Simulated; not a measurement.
# BN: S on a N site

What does S on a N site do to the electrons of BN (P6_3mc host)? The defect is relaxed in a supercell and its densities are compared with the perfect crystal's.

Method: DFT PBE, scalar-relativistic, plane waves, PAW.

**1. The starting structure**

Symmetry: P6_3mc, No. 186, hexagonal system. Conventional cell: a = 2.554 Å, b = 2.554 Å, c = 4.227 Å, α = 90.00°, β = 90.00°, γ = 120.00°. B (site symmetry 3m) has 4 N at 1.57 to 1.58 Å in its first shell of neighbours. N (site symmetry 3m) is surrounded by 4 B at 1.57 to 1.58 Å.

Structure file:

```
CELL_PARAMETERS angstrom
-3.83091 2.21178 -4.22685
3.83091 -2.21178 -4.22685
-3.83091 -6.63533 4.22686
ATOMIC_POSITIONS crystal
B 0.66680 0.33347 0.00000
B 0.16680 0.83347 0.00000
B 0.83347 0.00014 0.83333
B 0.33347 0.50014 0.83333
B 0.00014 0.66680 0.66667
B 0.50014 0.16680 0.66667
B 0.16681 0.33347 0.50000
B 0.66680 0.83347 0.50000
B 0.33347 0.00014 0.33333
B 0.83347 0.50014 0.33333
B 0.50014 0.66680 0.16667
B 0.00014 0.16680 0.16667
B 0.58347 0.91680 0.00000
B 0.08347 0.41680 0.00000
B 0.75014 0.58347 0.83333
B 0.25014 0.08347 0.83333
B 0.91680 0.25014 0.66667
B 0.41680 0.75014 0.66667
B 0.08347 0.91680 0.50000
B 0.58347 0.41680 0.50000
B 0.25014 0.58347 0.33333
B 0.75014 0.08347 0.33333
B 0.41680 0.25014 0.16667
B 0.91680 0.75014 0.16667
N 0.85403 0.52070 0.00000
N 0.35403 0.02070 0.00000
N 0.02070 0.18736 0.83333
N 0.52070 0.68736 0.83333
N 0.18736 0.85403 0.66667
N 0.68736 0.35403 0.66667
N 0.35403 0.52070 0.50000
N 0.85403 0.02070 0.50000
N 0.52070 0.18736 0.33333
N 0.02070 0.68736 0.33333
N 0.68736 0.85403 0.16667
N 0.18736 0.35403 0.16667
N 0.77070 0.10403 0.00000
N 0.27070 0.60403 0.00000
N 0.93736 0.77070 0.83333
N 0.43736 0.27070 0.83333
N 0.10403 0.43736 0.66667
N 0.60403 0.93736 0.66667
N 0.27070 0.10403 0.50000
N 0.77070 0.60403 0.50000
N 0.43736 0.77070 0.33333
N 0.93736 0.27070 0.33333
N 0.60403 0.43736 0.16667
N 0.10403 0.93736 0.16667
```

The runs take a perfect supercell of 48 atoms; the defect goes to fractional position (0.854, 0.521, 0.000).

**2. The perfect supercell**

The input, input.yaml:

```yaml
crystal:
  lattice:
    - [-3.830909, 2.211777, -4.226855]
    - [3.830909, -2.211777, -4.226855]
    - [-3.830909, -6.63533, 4.226855]
  atoms:
    - { symbol: B, position: [0.666805, 0.333471, 0.0] }
    - { symbol: B, position: [0.166805, 0.833471, 0.0] }
    - { symbol: B, position: [0.833472, 0.000138, 0.833333] }
    - { symbol: B, position: [0.333472, 0.500138, 0.833333] }
    - { symbol: B, position: [0.000138, 0.666804, 0.666667] }
    - { symbol: B, position: [0.500138, 0.166804, 0.666667] }
    - { symbol: B, position: [0.166805, 0.333471, 0.5] }
    - { symbol: B, position: [0.666805, 0.833471, 0.5] }
    - { symbol: B, position: [0.333472, 0.000138, 0.333333] }
    - { symbol: B, position: [0.833472, 0.500138, 0.333333] }
    - { symbol: B, position: [0.500138, 0.666804, 0.166667] }
    - { symbol: B, position: [0.000138, 0.166804, 0.166667] }
    - { symbol: B, position: [0.583471, 0.916805, 0.0] }
    - { symbol: B, position: [0.083471, 0.416805, 0.0] }
    - { symbol: B, position: [0.750138, 0.583472, 0.833333] }
    - { symbol: B, position: [0.250138, 0.083472, 0.833333] }
    - { symbol: B, position: [0.916804, 0.250138, 0.666667] }
    - { symbol: B, position: [0.416804, 0.750138, 0.666667] }
    - { symbol: B, position: [0.083471, 0.916805, 0.5] }
    - { symbol: B, position: [0.583471, 0.416805, 0.5] }
    - { symbol: B, position: [0.250138, 0.583472, 0.333333] }
    - { symbol: B, position: [0.750138, 0.083472, 0.333333] }
    - { symbol: B, position: [0.416804, 0.250138, 0.166667] }
    - { symbol: B, position: [0.916804, 0.750138, 0.166667] }
    - { symbol: "N", position: [0.854029, 0.520695, 0.0] }
    - { symbol: "N", position: [0.354029, 0.020695, 0.0] }
    - { symbol: "N", position: [0.020696, 0.187362, 0.833333] }
    - { symbol: "N", position: [0.520696, 0.687362, 0.833333] }
    - { symbol: "N", position: [0.187362, 0.854028, 0.666667] }
    - { symbol: "N", position: [0.687362, 0.354028, 0.666667] }
    - { symbol: "N", position: [0.354029, 0.520695, 0.5] }
    - { symbol: "N", position: [0.854029, 0.020695, 0.5] }
    - { symbol: "N", position: [0.520696, 0.187362, 0.333333] }
    - { symbol: "N", position: [0.020696, 0.687362, 0.333333] }
    - { symbol: "N", position: [0.687362, 0.854028, 0.166667] }
    - { symbol: "N", position: [0.187362, 0.354028, 0.166667] }
    - { symbol: "N", position: [0.770695, 0.104029, 0.0] }
    - { symbol: "N", position: [0.270695, 0.604029, 0.0] }
    - { symbol: "N", position: [0.937362, 0.770696, 0.833333] }
    - { symbol: "N", position: [0.437362, 0.270696, 0.833333] }
    - { symbol: "N", position: [0.104028, 0.437362, 0.666667] }
    - { symbol: "N", position: [0.604028, 0.937362, 0.666667] }
    - { symbol: "N", position: [0.270695, 0.104029, 0.5] }
    - { symbol: "N", position: [0.770695, 0.604029, 0.5] }
    - { symbol: "N", position: [0.437362, 0.770696, 0.333333] }
    - { symbol: "N", position: [0.937362, 0.270696, 0.333333] }
    - { symbol: "N", position: [0.604028, 0.437362, 0.166667] }
    - { symbol: "N", position: [0.104028, 0.937362, 0.166667] }
basis:
  ecutwfc: 420
  fft_grid_basis: typed
kpoints:
  mp_grid: { grid: [2, 2, 2] }
hamiltonian:
  xc: pbe
  pseudopotentials: { kind: paw }
scf:
  occupations: { method: gaussian, width: 0.05 }
output:
  forces: true
  stress: false
  eigenvalues: true
  bader: false
  write_density: true
  volumetric_format: npy
```

Started as:

```console
> dft run input.yaml --threads 4 --pin off --max-ram 10240MiB --backend cpu --events-out ev --progress --plain --runs-dir out
```

The program printed, cut to the lines that bear on the results:

```text
Warning: the atoms were moved onto the symmetric positions of the space group found under crystal.symmetry.tolerance 1.0e-5 (fractional; no operation is sought that the atoms, as they stand in a round, miss by more than twice it, and no atom is moved by as much as it), and the run uses [...]
Warning: RAYON_NUM_THREADS=4 ignored (pool sized by the plan → 4); use --threads N
[...]
Pseudopotentials: kind: paw
Pseudopotential: B, paw, valence charge 3, recommended cutoff 420 eV (normal), B.paw
Pseudopotential: N, paw, valence charge 5, recommended cutoff 420 eV (normal), N.paw
Functional definition: PBE
[...]
Crystal: 48 atoms, lattice volume = 286.517 Å³
Basis set: ecut = 420 eV, 5613 PW (Γ), exchange–correlation on 90×90×120 points (8 copies of the dense FFT grid, shifted against one another)
[...]
SCF iter   1: F=—  HF=-13013.786886 eV  |F-HF|=—  |Δ(HF+E_count)|=         —  Δρ=2.78e-3  dr2=1.16e-2  ethr=1.77e-3  ⟨swp⟩=6.0  Hψ=2978  notcnv=0  defer=90
[...]
SCF iter   6: F=-13013.790987 eV  HF=-13013.790987 eV  |F-HF|=2.11e-9  |Δ(HF+E_count)|=   4.75e-8  Δρ=9.18e-7  dr2=1.62e-9  ethr=2.34e-11  ⟨swp⟩=8.0  Hψ=2033  notcnv=0
[...]
SCF converged after 6 iterations
Free energy (F): -13013.790987 eV
[...]
E sigma→0 (E₀):  -13013.790987 eV
Fermi energy:    13.774957 eV
[...]
--- Forces (eV/Å), atoms counted from 1 ---
  atom   1  B     -0.00120095     0.00069337     0.01582909
  atom   2  B     -0.00120095     0.00069337     0.01582909
  atom   3  B     -0.00120095     0.00069337     0.01582909
  atom   4  B     -0.00120095     0.00069337     0.01582909
  atom   5  B     -0.00120095     0.00069337     0.01582909
  atom   6  B     -0.00120095     0.00069337     0.01582909
  atom   7  B     -0.00120095     0.00069337     0.01582909
  atom   8  B     -0.00120095     0.00069337     0.01582909
[...]
--- Band table (eV; the first three rows and the last of 5) ---
[...]
```

Run time: 1 s. Hardware: 4 threads of AMD EPYC 9R45 (Zen 5), shared host; peak memory 1.2 GiB.

**3. Relaxing the defect cell**

Atoms within 3.2 Å of the site are nudged at random by about 0.03 Å, and the nearest get small starting moments, so that symmetry and spin can break.

The input, input.yaml:

```yaml
crystal:
  lattice:
    - [-3.830909, 2.211777, -4.226855]
    - [3.830909, -2.211777, -4.226855]
    - [-3.830909, -6.63533, 4.226855]
  atoms:
    - { symbol: B, position: [0.6652396257, 0.3330472676, 0.003712213], spin: 0.5 }
    - { symbol: B, position: [0.1714929161, 0.8240740356, -0.0005050623] }
    - { symbol: B, position: [0.833472, 0.000138, 0.833333] }
    - { symbol: B, position: [0.333472, 0.500138, 0.833333] }
    - { symbol: B, position: [0.000138, 0.666804, 0.666667] }
    - { symbol: B, position: [0.4980357501, 0.1717674945, 0.6687260019] }
    - { symbol: B, position: [0.166805, 0.333471, 0.5] }
    - { symbol: B, position: [0.666805, 0.833471, 0.5] }
    - { symbol: B, position: [0.333472, 0.000138, 0.333333] }
    - { symbol: B, position: [0.8246990983, 0.4944112515, 0.335674409] }
    - { symbol: B, position: [0.4988415018, 0.6610618283, 0.1678579122] }
    - { symbol: B, position: [0.0086739193, 0.164703614, 0.1707914612] }
    - { symbol: B, position: [0.5928071022, 0.9219109173, 0.0020776537] }
    - { symbol: B, position: [0.0770237445, 0.4139219829, -0.0030430368], spin: 0.5 }
    - { symbol: B, position: [0.7534131125, 0.5921452678, 0.8336275526], spin: 0.5 }
    - { symbol: B, position: [0.250138, 0.083472, 0.833333] }
    - { symbol: B, position: [0.9193469572, 0.2490645107, 0.6647458791] }
    - { symbol: B, position: [0.416804, 0.750138, 0.666667] }
    - { symbol: B, position: [0.083471, 0.916805, 0.5] }
    - { symbol: B, position: [0.583471, 0.416805, 0.5] }
    - { symbol: B, position: [0.2460411755, 0.583244261, 0.3286563372] }
    - { symbol: B, position: [0.750138, 0.083472, 0.333333] }
    - { symbol: B, position: [0.416804, 0.250138, 0.166667] }
    - { symbol: B, position: [0.915260277, 0.7570541525, 0.1682565276], spin: 0.5 }
    - { symbol: S, position: [0.8554256924, 0.5176673251, -0.0033874722], spin: 0.5 }
    - { symbol: "N", position: [0.354029, 0.020695, 0.0] }
    - { symbol: "N", position: [0.0152010646, 0.185301103, 0.8342871269] }
    - { symbol: "N", position: [0.5206944258, 0.6873550501, 0.8404279926] }
    - { symbol: "N", position: [0.187362, 0.854028, 0.666667] }
    - { symbol: "N", position: [0.6812189023, 0.3509348457, 0.6652904308] }
    - { symbol: "N", position: [0.354029, 0.520695, 0.5] }
    - { symbol: "N", position: [0.854029, 0.020695, 0.5] }
    - { symbol: "N", position: [0.520696, 0.187362, 0.333333] }
    - { symbol: "N", position: [0.019769787, 0.684451189, 0.3369929804] }
    - { symbol: "N", position: [0.687622929, 0.855187418, 0.1674361146] }
    - { symbol: "N", position: [0.1823075039, 0.3546307354, 0.1651448833] }
    - { symbol: "N", position: [0.7748621276, 0.105653602, 0.0009788995] }
    - { symbol: "N", position: [0.2650768619, 0.5965116516, 0.0039619021] }
    - { symbol: "N", position: [0.9288265374, 0.7648262231, 0.8337737208] }
    - { symbol: "N", position: [0.4483480667, 0.2656290589, 0.8381272889] }
    - { symbol: "N", position: [0.104028, 0.437362, 0.666667] }
    - { symbol: "N", position: [0.604028, 0.937362, 0.666667] }
    - { symbol: "N", position: [0.270695, 0.104029, 0.5] }
    - { symbol: "N", position: [0.770695, 0.604029, 0.5] }
    - { symbol: "N", position: [0.437362, 0.770696, 0.333333] }
    - { symbol: "N", position: [0.937362, 0.270696, 0.333333] }
    - { symbol: "N", position: [0.6056902899, 0.4408555247, 0.1632950671] }
    - { symbol: "N", position: [0.1028718003, 0.9340181256, 0.1665434943] }
magnetization:
  spin_polarized: true
basis:
  ecutwfc: 420
  fft_grid_basis: typed
kpoints:
  mp_grid: { grid: [2, 2, 2] }
hamiltonian:
  xc: pbe
  pseudopotentials: { kind: paw }
scf:
  occupations: { method: gaussian, width: 0.05 }
output:
  forces: true
  stress: false
  eigenvalues: false
  bader: false
  write_density: false
  volumetric_format: npy
  populations: true
relax:
  adjacent_minimum: "off"
  max_steps: 30
  f_tol: 0.05
```

Started as:

```console
> dft run input.yaml --threads 4 --pin off --max-ram 10240MiB --backend cpu --events-out ev --progress --plain --runs-dir out
```

The program printed:

```text
settings of this run that can trade accuracy for cost: output.eigenvalues: false. Do not mix this run's numbers with those of runs without the same settings; the input reference describes each key
Warning: RAYON_NUM_THREADS=4 ignored (pool sized by the plan → 4); use --threads N
Engine: dft, x86_64-unknown-linux-gnu
[... 2 set-up lines as earlier in the session ...]
Pseudopotential: S, paw, valence charge 6, recommended cutoff 420 eV (normal), S.paw
[... 2 set-up lines as earlier in the session ...]
  parameter kappa = 0.804
  parameter beta = 0.06672455060314922
  exchange = pbe_x(kappa = kappa, mu = beta*pi^2/3)
  correlation = pbe_c(beta = beta)
Crystal: 48 atoms, lattice volume = 286.517 Å³
Basis set: ecut = 420 eV, 5613 PW (Γ), exchange–correlation on 90×90×120 points (8 copies of the dense FFT grid, shifted against one another)
Bands: 146, of which v1, the nominal top of the filled ones, is band 97 counted from 1 (96 counted from 0)
Symmetry: 1 space group operations
Space group: P1 (ITA 1), of the structure as read, at distance tolerance 6.6e-5 Å
Magnetic group: BNS 1.1 (UNI 1), of the structure as read, at distance tolerance 6.6e-5 Å
k-points: 8
Non-local potential: B, projectors of the file, l = 0: 2, l = 1: 2, l = 2: 1
Non-local potential: S, projectors of the file, l = 0: 2, l = 1: 2, l = 2: 2
Non-local potential: N, projectors of the file, l = 0: 2, l = 1: 2, l = 2: 1
PAW form: soft (Blöchl's): semilocal exchange-correlation on the pseudo side does not see the compensation charge
PAW one-centre angular grid: B, 110 points (default); XC on 64 Gauss nodes
PAW one-centre angular grid: S, 110 points (default); XC on 64 Gauss nodes
PAW one-centre angular grid: N, 110 points (default); XC on 64 Gauss nodes
Initial density: superposition of atomic densities (chi_scale 0.1, normalization cell, long waves kept (reshape's long-wave potential 0.20 eV rms))
Starting moments: Σ|m| = 2.5 μB on 5 of 48 sites
Initial wavefunctions: pseudopotential atomic-orbital guess
Functional: x = pbe(κ = 0.804, μ = 0.2195149727645171), c = pbe(β = 0.06672455060314922)
SCF iter   1: F=—  HF=-13534.231795 eV  |F-HF|=—  |Δ(HF+E_count)|=         —  Δρ=7.32e-2 (↑7.06e-2 ↓7.32e-2)  dr2=4.78e1  dr2_m=1.80e-1  M=0.634 μB ∫|m|=0.769 μB  β_m=0.30  ethr=3.10e-3  ⟨swp⟩=6.0  Hψ=9444  notcnv=0  defer=466
preconditioner: auto → Kerker (q_TF=auto, 2.554 Å⁻¹)  [metal: Δε(μ)=0.047 eV  Ē_g=17.767 eV  σ=0.050 eV  W_gap=0.42  n_scr=78 (ndim 8)  ℏωp=30.5 eV  f_vac=0.000  D(μ)=9.09/eV (n_scr^D=76)]
spin=Collinear: Kerker preconditioning applied to the charge; magnetization (m = ρ↑ − ρ↓) channel mixes plain (no charge-response kernel on spin).
SCF iter   2: F=—  HF=-13525.321140 eV  |F-HF|=—  |Δ(HF+E_count)|=    8.91e0  Δρ=4.99e-2 (↑4.76e-2 ↓4.99e-2)  dr2=2.16e1  dr2_m=1.03e-1  M=0.500 μB ∫|m|=0.632 μB  β_m=0.30  ethr=3.10e-3  ⟨swp⟩=2.0  Hψ=3923  notcnv=0  defer=682
preconditioner: auto → Resta (q_TF=auto, 2.554 Å⁻¹)  ε∞=4.0  [insulator: Δε(μ)=0.049 eV  Ē_g=17.551 eV  σ=0.050 eV  W_gap=0.51  n_scr=78 (ndim 8)  ℏωp=30.5 eV  f_vac=0.000  D(μ)=5.09/eV (n_scr^D=32)  ε∞_Penn≈4.0]
spin=Collinear: Resta preconditioning applied to the charge; magnetization (m = ρ↑ − ρ↓) channel mixes plain (no charge-response kernel on spin).
SCF iter   3: F=—  HF=-13518.977453 eV  |F-HF|=—  |Δ(HF+E_count)|=    6.34e0  Δρ=2.03e-2 (↑1.86e-2 ↓2.03e-2)  dr2=2.64e0  dr2_m=7.25e-2  M=0.273 μB ∫|m|=0.429 μB  β_m=0.30  ethr=3.10e-3  ⟨swp⟩=3.1  Hψ=3413  notcnv=0  defer=682
SCF iter   4: F=—  HF=-13518.522773 eV  |F-HF|=—  |Δ(HF+E_count)|=   4.55e-1  Δρ=6.50e-3 (↑6.50e-3 ↓5.76e-3)  dr2=1.18e-1  dr2_m=5.18e-2  M=0.073 μB ∫|m|=0.256 μB  β_m=0.30  ethr=1.37e-3  ⟨swp⟩=3.3  Hψ=4207  notcnv=0  defer=698
[... 113 lines left out ...]
    - { symbol: B, position: [0.08495171635127913, 0.9197500867911759, 0.5036430894262365] }
    - { symbol: B, position: [0.5817265053671801, 0.4165317725440777, 0.4972059135735102] }
    - { symbol: B, position: [0.2518144181206609, 0.5851309691806564, 0.3346501830898189] }
    - { symbol: B, position: [0.7503717009267392, 0.08788961935805761, 0.33669157868701316] }
    - { symbol: B, position: [0.41790359085821605, 0.24680535858858388, 0.1707220529841575] }
    - { symbol: B, position: [0.9273000403830325, 0.7821364867129235, 0.1901245970283033] }
    - { symbol: S, position: [0.848242099919241, 0.514526124566475, 0.00044305172967530615] }
    - { symbol: N, position: [0.3520762068829188, 0.01621913320965157, 0.00042078801832545754] }
    - { symbol: N, position: [0.022411861551998036, 0.1821829299107257, 0.8315707338128226] }
    - { symbol: N, position: [0.5146421484580306, 0.6866138392399868, 0.8286425529746168] }
    - { symbol: N, position: [0.18573064115299323, 0.8512297758631283, 0.6654386189344619] }
    - { symbol: N, position: [0.6838994148161146, 0.3523457149983319, 0.66129314871304] }
    - { symbol: N, position: [0.3529374566704774, 0.5203511261963787, 0.49930696148575715] }
    - { symbol: N, position: [0.8540587038012213, 0.021465819524918467, 0.5015358331110609] }
    - { symbol: N, position: [0.5207172258303917, 0.18621537395431256, 0.33540304381343633] }
    - { symbol: N, position: [0.023018096278957317, 0.6914749105995309, 0.33954080989107005] }
    - { symbol: N, position: [0.6864211203456552, 0.8584031989175773, 0.17220154620466624] }
    - { symbol: N, position: [0.19126980255922124, 0.35103286410498646, 0.1692679867648138] }
    - { symbol: N, position: [0.7664941890068917, 0.09303652782456573, 0.00041555630622308604] }
    - { symbol: N, position: [0.27795547735440274, 0.6027985517433798, 0.0004145383278183895] }
    - { symbol: N, position: [0.9363494119599134, 0.7725951893484069, 0.8296052118423805] }
    - { symbol: N, position: [0.42808226456250564, 0.2616915419668506, 0.8302536436874931] }
    - { symbol: N, position: [0.10323493910120925, 0.4368812893750611, 0.6667966415360647] }
    - { symbol: N, position: [0.6027982971154664, 0.9374973726976735, 0.6660823747975627] }
    - { symbol: N, position: [0.27060936933712737, 0.10459980630273863, 0.5013625020928386] }
    - { symbol: N, position: [0.7696625106263892, 0.6036505472158947, 0.4994708166007735] }
    - { symbol: N, position: [0.4368607074970819, 0.7705008606582364, 0.33404068659364955] }
    - { symbol: N, position: [0.9371383615094067, 0.2718331739096057, 0.33475537741596534] }
    - { symbol: N, position: [0.5982477836136958, 0.43184885629471825, 0.17057277168058588] }
    - { symbol: N, position: [0.1071730067436022, 0.9434321143353102, 0.1712384645478161] }
--- Löwdin populations: 48 sites ---
  site symbol       q [e]    m [muB]
     0      B      2.8914     0.0000
     1      B      2.6986     0.0000
     2      B      2.6928     0.0000
     3      B      2.6916     0.0000
     4      B      2.6845     0.0000
     5      B      2.6893     0.0000
     6      B      2.6838     0.0000
     7      B      2.6838     0.0000
     8      B      2.6845     0.0000
     9      B      2.6893     0.0000
    10      B      2.6916     0.0000
    11      B      2.6928     0.0000
    12      B      2.6861    -0.0000
    13      B      2.8972     0.0000
    14      B      2.8945     0.0000
    15      B      2.6941    -0.0000
    16      B      2.6830    -0.0000
    17      B      2.6892    -0.0000
    18      B      2.6876    -0.0000
    19      B      2.6876    -0.0000
    20      B      2.6830     0.0000
    21      B      2.6892    -0.0000
    22      B      2.6941     0.0000
    23      B      2.8945    -0.0000
    24      S      5.1514     0.0000
    25      N      5.2980    -0.0000
    26      N      5.2823     0.0000
    27      N      5.2819     0.0000
    28      N      5.2838    -0.0000
    29      N      5.2826     0.0000
    30      N      5.2888    -0.0000
    31      N      5.2888     0.0000
    32      N      5.2838    -0.0000
    33      N      5.2826    -0.0000
    34      N      5.2819     0.0000
    35      N      5.2823     0.0000
    36      N      5.2865    -0.0000
    37      N      5.2783    -0.0000
    38      N      5.2812    -0.0000
    39      N      5.2843    -0.0000
    40      N      5.2902    -0.0000
    41      N      5.2876    -0.0000
    42      N      5.2888    -0.0000
    43      N      5.2888    -0.0000
    44      N      5.2902    -0.0000
    45      N      5.2876    -0.0000
    46      N      5.2843    -0.0000
    47      N      5.2812    -0.0000
  spilling = 0.004811 (of n_electrons = 193.000000)
settings of this run that can trade accuracy for cost: output.eigenvalues: false. Do not mix this run's numbers with those of runs without the same settings; the input reference describes each key
```

Wall time 18 s (4 threads of AMD EPYC 9R45 (Zen 5), shared host); peak memory 1.6 GiB.

| step | energy from step 1 (eV) | largest force component (eV/Å) |
| --- | --- | --- |
| 1 | 0.000 | 11.178 |
| 2 | -3.455 | 5.577 |
| 3 | -4.732 | 0.862 |
| 4 | -4.784 | 0.153 |
| 5 | -4.786 | 0.019 |

[end of part 1 of 4]
